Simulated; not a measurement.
# RbH3O2: one candidate structure, part 4 of 4

Where does RbH3O2 go from the start given, structure listed in a database for this formula (Cmc2_1, No. 36)?

DFT PBE, scalar-relativistic, plane waves, PAW. The steps go on from the part before.

## 5. Variant: accuracy high

File input.yaml:

```yaml
crystal:
  lattice:
    - [2.114544908, -5.7568139896, 0.0]
    - [2.114544908, 5.7568139896, 0.0]
    - [0.0, 0.0, 6.0864530975]
  atoms:
    - { symbol: Rb, position: [0.1523272711, 0.8476727289, 0.2816151393] }
    - { symbol: Rb, position: [0.8476727289, 0.1523272711, 0.7816151393] }
    - { symbol: H, position: [0.512594919, 0.487405081, 0.0014421366] }
    - { symbol: H, position: [0.487405081, 0.512594919, 0.5014421366] }
    - { symbol: H, position: [0.0831986989, 0.3027441448, 0.3014265484] }
    - { symbol: H, position: [0.9168013011, 0.6972558552, 0.8014265484] }
    - { symbol: H, position: [0.3027441448, 0.0831986989, 0.8014265484] }
    - { symbol: H, position: [0.6972558552, 0.9168013011, 0.3014265484] }
    - { symbol: O, position: [0.1619557435, 0.8380442565, 0.773512479] }
    - { symbol: O, position: [0.5310553589, 0.4689446411, 0.8446761483] }
    - { symbol: O, position: [0.8380442565, 0.1619557435, 0.273512479] }
    - { symbol: O, position: [0.4689446411, 0.5310553589, 0.3446761483] }
basis:
  ecutwfc: 420
kpoints:
  mp_grid: { grid: [6, 6, 4] }
hamiltonian:
  xc: pbe
scf:
  occupations: { method: gaussian, width: 0.02 }
output:
  forces: true
  eigenvalues: true
  stress: true
relax:
  adjacent_minimum: "off"
  f_tol: 0.01
  max_steps: 80
  cell: { stress_tol: 0.05 }
accuracy: high
```

The run is started by

```
dft run input.yaml --threads 1 --pin off --max-ram 2560MiB --backend cpu --events-out ev --progress --plain --runs-dir out
```

The program printed:

```text
Warning: RAYON_NUM_THREADS=1 ignored (pool sized by the plan → 1); use --threads N
Engine: dft, aarch64-unknown-linux-gnu
Pseudopotentials: kind: paw
Pseudopotential: Rb, paw, valence charge 9, recommended cutoff 420 eV (normal), Rb.paw
Pseudopotential: H, paw, valence charge 1, recommended cutoff 420 eV (normal), H.paw
Pseudopotential: O, paw, valence charge 6, recommended cutoff 420 eV (normal), O.paw
Functional definition: PBE
  parameter kappa = 0.804
  parameter beta = 0.06672455060314922
  exchange = pbe_x(kappa = kappa, mu = beta*pi^2/3)
  correlation = pbe_c(beta = beta)
Crystal: 12 atoms, lattice volume = 148.181 Å³
Basis set: ecut = 420 eV, 2909 PW (Γ), exchange–correlation on 96×96×96 points (8 copies of the dense FFT grid, shifted against one another)
Bands: 36, of which v1, the nominal top of the filled ones, is band 24 counted from 1 (23 counted from 0)
Symmetry: 4 space group operations
Space group: Cmc21 (ITA 36), of the structure as read, at distance tolerance 5.3e-5 Å
k-points: 39 of 144 (time reversal used)
Non-local potential: Rb, projectors of the file, l = 0: 3, l = 1: 2, l = 2: 2
Non-local potential: H, projectors of the file, l = 0: 2, l = 1: 1
Non-local potential: O, projectors of the file, l = 0: 2, l = 1: 2, l = 2: 1
PAW form: soft (Blöchl's): semilocal exchange-correlation on the pseudo side does not see the compensation charge
PAW one-centre angular grid: Rb, 110 points (default); XC on 64 Gauss nodes
PAW one-centre angular grid: H, 110 points (default); XC on 64 Gauss nodes
PAW one-centre angular grid: O, 110 points (default); XC on 64 Gauss nodes
Initial density: superposition of atomic densities (neutral atoms: chi_scale 0, normalization atom), corrected by the library's trained network
Initial wavefunctions: pseudopotential atomic-orbital guess
Functional: x = pbe(κ = 0.804, μ = 0.2195149727645171), c = pbe(β = 0.06672455060314922)
SCF iter   1: F=—  HF=-8904.469662 eV  |F-HF|=—  |Δ(HF+E_count)|=         —  Δρ=2.19e-3  dr2=4.62e-3  ethr=1.77e-3  ⟨swp⟩=7.5  Hψ=7614  notcnv=0  defer=36
preconditioner: auto → Resta (q_TF=auto, 2.261 Å⁻¹)  ε∞=2.7  [insulator: Δε(μ)=4.152 eV  Ē_g=15.631 eV  σ=0.020 eV  W_gap=1.00  n_scr=28 (ndim 8)  ℏωp=20.2 eV  f_vac=0.099  D(μ)=0.00/eV (n_scr^D=0)  ε∞_Penn≈2.7]
SCF iter   2: F=—  HF=-8904.467370 eV  |F-HF|=—  |Δ(HF+E_count)|=   2.29e-3  Δρ=1.01e-3  dr2=1.03e-3  ethr=9.62e-6  ⟨swp⟩=2.8  Hψ=2696  notcnv=0  defer=227
SCF iter   3: F=—  HF=-8904.467145 eV  |F-HF|=—  |Δ(HF+E_count)|=   2.25e-4  Δρ=4.00e-4  dr2=2.22e-4  ethr=2.15e-6  ⟨swp⟩=2.1  Hψ=2144  notcnv=0  defer=227
SCF iter   4: F=—  HF=-8904.467167 eV  |F-HF|=—  |Δ(HF+E_count)|=   2.18e-5  Δρ=9.95e-5  dr2=1.42e-5  ethr=4.64e-7  ⟨swp⟩=2.1  Hψ=2040  notcnv=0  defer=227
SCF iter   5: F=—  HF=-8904.467178 eV  |F-HF|=—  |Δ(HF+E_count)|=   1.09e-5  Δρ=3.09e-5  dr2=1.37e-6  ethr=2.95e-8  ⟨swp⟩=2.3  Hψ=2033  notcnv=0  defer=227
SCF iter   6: F=-8904.467179 eV  HF=-8904.467179 eV  |F-HF|=3.90e-8  |Δ(HF+E_count)|=   1.74e-6  Δρ=8.05e-6  dr2=8.67e-8  ethr=2.08e-10  ⟨swp⟩=10.6  Hψ=8763  notcnv=0
SCF 1 converged in 6 iterations: F = -8904.467179 eV  dr2 = 8.67e-8
relax step   1: F+E_penalty+E_count = -8904.46717938 eV  Δ(F+E_penalty+E_count) = +0.000e0 eV  max|allowed force component| = 4.162e-3 eV/Å  Δτ_max = 0.0000 Å  P = +0.009 GPa  Ω = 148.181 Å³  (6 SCF iters, dr2 threshold 1.00e-7 eV, accepted)
Initial density: handed on by an earlier stage of this run
Initial wavefunctions: pseudopotential atomic-orbital guess (no wavefunctions were taken with the density)
iter 1 solved again at ethr=2.00e-7 eV; its pass at ethr=3.10e-3 eV (dr2=9.59e-5 eV) is discarded
SCF iter   1: F=—  HF=-8904.467179 eV  |F-HF|=—  |Δ(HF+E_count)|=         —  Δρ=8.45e-6  dr2=8.96e-8  ethr=2.00e-7  ⟨swp⟩=4.2  Hψ=12068  notcnv=0
preconditioner: auto → Resta (q_TF=auto, 2.261 Å⁻¹)  ε∞=2.7  [insulator: Δε(μ)=4.148 eV  Ē_g=15.614 eV  σ=0.020 eV  W_gap=1.00  n_scr=28 (ndim 8)  ℏωp=20.2 eV  f_vac=0.098  D(μ)=0.00/eV (n_scr^D=0)  ε∞_Penn≈2.7]
SCF iter   2: F=—  HF=-8904.467179 eV  |F-HF|=—  |Δ(HF+E_count)|=   6.60e-7  Δρ=4.63e-6  dr2=2.75e-8  ethr=1.87e-10  ⟨swp⟩=3.7  Hψ=3017  notcnv=0
SCF iter   3: F=—  HF=-8904.467179 eV  |F-HF|=—  |Δ(HF+E_count)|=   2.31e-8  Δρ=2.36e-6  dr2=9.08e-9  ethr=5.74e-11  ⟨swp⟩=2.1  Hψ=1913  notcnv=0
SCF iter   4: F=—  HF=-8904.467179 eV  |F-HF|=—  |Δ(HF+E_count)|=   1.59e-8  Δρ=6.34e-7  dr2=4.93e-10  ethr=1.89e-11  ⟨swp⟩=2.0  Hψ=2106  notcnv=0
SCF iter   5: F=-8904.467179 eV  HF=-8904.467179 eV  |F-HF|=1.09e-10  |Δ(HF+E_count)|=  7.44e-10  Δρ=3.06e-7  dr2=8.50e-11  ethr=1.00e-12  ⟨swp⟩=6.5  Hψ=5605  notcnv=0
SCF 2 converged in 5 iterations: F = -8904.467179 eV  dr2 = 8.50e-11
relax step   2: F+E_penalty+E_count = -8904.46717942 eV  Δ(F+E_penalty+E_count) = -3.902e-8 eV  max|allowed force component| = 4.094e-3 eV/Å  Δτ_max = 0.0000 Å  P = +0.009 GPa  Ω = 148.181 Å³  stress off target by 2.95e-2 GPa  SCF on the basis re-selected at this cell (its energy is not comparable with the rows above)  (5 SCF iters)
basis re-selected at this cell: Δ(F+E_penalty+E_count) = -3.902e-8 eV, ΔP = -0.000 GPa vs the last step (what re-selecting the basis moved, of the pressure what is left beyond the Pulay correction that the steps carried, after the strain that the cell walked since its last selection, with what the two solves' SCF thresholds leave and, on support functions, any second-order correction that the steps lacked; it is no measure of the basis error at this ecutwfc). This SCF's stress stands 2.95e-2 GPa from its target on what of the cell is left free (relax.cell.stress_tol is 5.00e-2 GPa) and its largest allowed force component is 4.09e-3 eV/Å (relax.f_tol is 1.00e-2 eV/Å): within both
SCF converged after 5 iterations
Free energy (F): -8904.467179 eV
Harris-Foulkes:  -8904.467179 eV  (|F-HF|=1.09e-10)
Internal energy: -8904.467179 eV  (E = F + TS)
E sigma→0 (E₀):  -8904.467179 eV
Fermi energy:    3.804170 eV
--- Per-component energies (eV) ---
  E_band       = -319.931834
  E_kinetic    = 1171.494556
  E_local      = -2979.450046  (includes V_loc(G=0)·N_el)
  E_nonlocal   = 548.290352
  E_hartree    = 941.805597
  E_xc         = -611.856333
  E_vxc        = -722.031467  (∫ρ·V_xc dr)
  E_paw        = -5872.458470  (= ΣΔE_a)
  E_vpaw       = -221.849119  (= ΣTr[D̂ρ^β])
  E_aug_tail   = 0.002905  (compensation charges beyond the density's cutoff)
  E_ewald      = -2102.295741
  E_smearing   = -0.000000  (= −TS)
  E_closure    = -0.000000  (closes the sum)
  Σ components = -8904.467179   (vs F -8904.467179, Δ=0.00e0)
--- Forces (eV/Å), atoms counted from 1 ---
  atom   1  Rb     0.00000000    -0.00116362    -0.00017261
  atom   2  Rb     0.00000000     0.00116362    -0.00017261
  atom   3  H      0.00000000     0.00012107     0.00296173
  atom   4  H      0.00000000    -0.00012107     0.00296173
  atom   5  H      0.00102214    -0.00072802    -0.00025414
  atom   6  H     -0.00102214     0.00072802    -0.00025414
  atom   7  H      0.00102214     0.00072802    -0.00025414
  atom   8  H     -0.00102214    -0.00072802    -0.00025414
  atom   9  O      0.00000000    -0.00409354    -0.00120635
  atom  10  O      0.00000000     0.00197178    -0.00107357
  atom  11  O      0.00000000     0.00409354    -0.00120635
  atom  12  O      0.00000000    -0.00197178    -0.00107357
  max |Σ_I F_I| component: 1.81e-6 eV/Å
--- Stress (GPa, compression-positive) ---
       -0.004953       0.000000       0.000000
        0.000000       0.029471       0.000000
        0.000000       0.000000       0.001372
  P = ⅓ Tr σ = 0.0086 GPa (0.086 kbar)
--- Band table (eV; the first three rows and the last of 39) ---
  k-point 0: bands = ["-22.9211", "-22.8872", "-16.6415", "-16.5991", "-14.8827", "-14.5929", "-7.2338", "-7.1214", "-6.9794", "-6.9652", "-6.9504", "-6.8665", "-4.5816", "-4.5075", "-3.2685", "-1.8966", "-1.2445", "-0.7173", "0.7550", "0.7629", "1.2634", "1.4473", "1.6126", "1.6728", "5.8780", "8.8962", "9.1401", "9.5727", "9.8436", "10.7684", "10.8847", "10.9567", "11.2629", "11.5245", "11.8442", "11.9048"]
  k-point 1: bands = ["-22.9156", "-22.8915", "-16.6403", "-16.6105", "-14.8432", "-14.6382", "-7.1561", "-7.1072", "-6.9926", "-6.9488", "-6.9348", "-6.8753", "-4.5781", "-4.5256", "-3.0571", "-2.0636", "-1.2423", "-0.9135", "0.6218", "0.6230", "1.3145", "1.4799", "1.5588", "1.6394", "6.3947", "8.7546", "8.9294", "9.4687", "9.6197", "10.9814", "10.9906", "11.2091", "11.4267", "11.6769", "12.0467", "12.2865"]
  k-point 2: bands = ["-22.9029", "-22.9029", "-16.6304", "-16.6304", "-14.7436", "-14.7436", "-7.0793", "-7.0793", "-6.9744", "-6.9744", "-6.9017", "-6.9017", "-4.5591", "-4.5591", "-2.5433", "-2.5433", "-1.1698", "-1.1698", "0.4949", "0.4949", "1.4346", "1.4346", "1.5592", "1.5592", "7.5435", "7.5435", "9.0523", "9.0523", "10.4883", "10.4883", "11.3269", "11.3269", "11.6569", "11.6569", "12.5547", "12.5547"]
  k-point 38: bands = ["-22.9014", "-22.9014", "-16.6443", "-16.6443", "-14.7376", "-14.7376", "-7.0648", "-7.0648", "-6.9309", "-6.9309", "-6.9291", "-6.9291", "-4.4886", "-4.4886", "-2.5500", "-2.5500", "-1.1680", "-1.1680", "0.4341", "0.4341", "1.2925", "1.2925", "1.4666", "1.4666", "8.4280", "8.4280", "8.8933", "8.8933", "9.4918", "9.4918", "11.3610", "11.3610", "11.7666", "11.7666", "12.3411", "12.3411"]
--- Relaxed structure (1 steps of the walk, 1 accepted, 1 SCFs on fresh bases) ---
  F+E_penalty+E_count = -8904.46717942 eV   max|allowed force component| = 4.094e-3 eV/Å   (the final SCF, on the basis selected at the relaxed cell)
  cell:  # Å, volume = 148.1813 Å³
    - [2.114544908, -5.7568139896, 0.0]
    - [2.114544908, 5.7568139896, 0.0]
    - [0.0, 0.0, 6.0864530975]
  atoms:
    - { symbol: Rb, position: [0.1523272711, 0.8476727289, 0.2816151393] }
    - { symbol: Rb, position: [0.8476727289, 0.1523272711, 0.7816151393000002] }
    - { symbol: H, position: [0.512594919, 0.48740508099999996, 0.0014421366] }
    - { symbol: H, position: [0.48740508099999996, 0.512594919, 0.5014421366000001] }
    - { symbol: H, position: [0.0831986989, 0.3027441448, 0.3014265484] }
    - { symbol: H, position: [0.9168013011, 0.6972558551999999, 0.8014265484] }
    - { symbol: H, position: [0.3027441448, 0.0831986989, 0.8014265484] }
    - { symbol: H, position: [0.6972558551999999, 0.9168013011, 0.3014265484] }
    - { symbol: O, position: [0.16195574349999992, 0.8380442565000001, 0.7735124790000001] }
    - { symbol: O, position: [0.5310553589, 0.4689446411, 0.8446761483] }
    - { symbol: O, position: [0.8380442565000001, 0.16195574349999992, 0.27351247900000003] }
    - { symbol: O, position: [0.4689446411, 0.5310553589, 0.34467614830000004] }
```

Wall time 38 s (1 thread of Arm Neoverse V2, shared host); peak memory 0.47 GiB.

```csv
run,ending,energy change,pressure (GPa),gap (eV),force (eV/Å),cycles,time
step 4,converged,0,0.0,4.15,0.00,-,37 s
variant,converged,0.0 meV/atom,0.0,4.15,0.00,-,38 s
```

The changed input (accuracy level) leaves the energy the same to the digits printed.

## 6. Results

What follows sums up all 4 parts. Changes of volume or cell count from the first structure of part 1.

Formation energies count from the elements, computed with the same settings in runs not shown here.

| quantity | value |
| --- | --- |
| cell (conventional) | a = 4.229 Å, b = 11.514 Å, c = 6.086 Å, α = 90.00°, β = 90.00°, γ = 90.00° |
| space group | Cmc2_1 (No. 36) |
| volume | 12.35 Å³/atom |
| gap on the mesh | 4.15 eV |
| formation energy from the elements | -1.222 eV/atom |

What this shows: The space group stayed Cmc2_1, and from the first guess the volume went from 11.36 to 12.35 Å³/atom. With -1.22 eV/atom it lies under the elements, which doesn't yet make it stable against other compounds of them.

The gaps are Kohn-Sham values of a semilocal functional, not quasiparticle or optical gaps. Such gaps usually fall short of the measured ones.
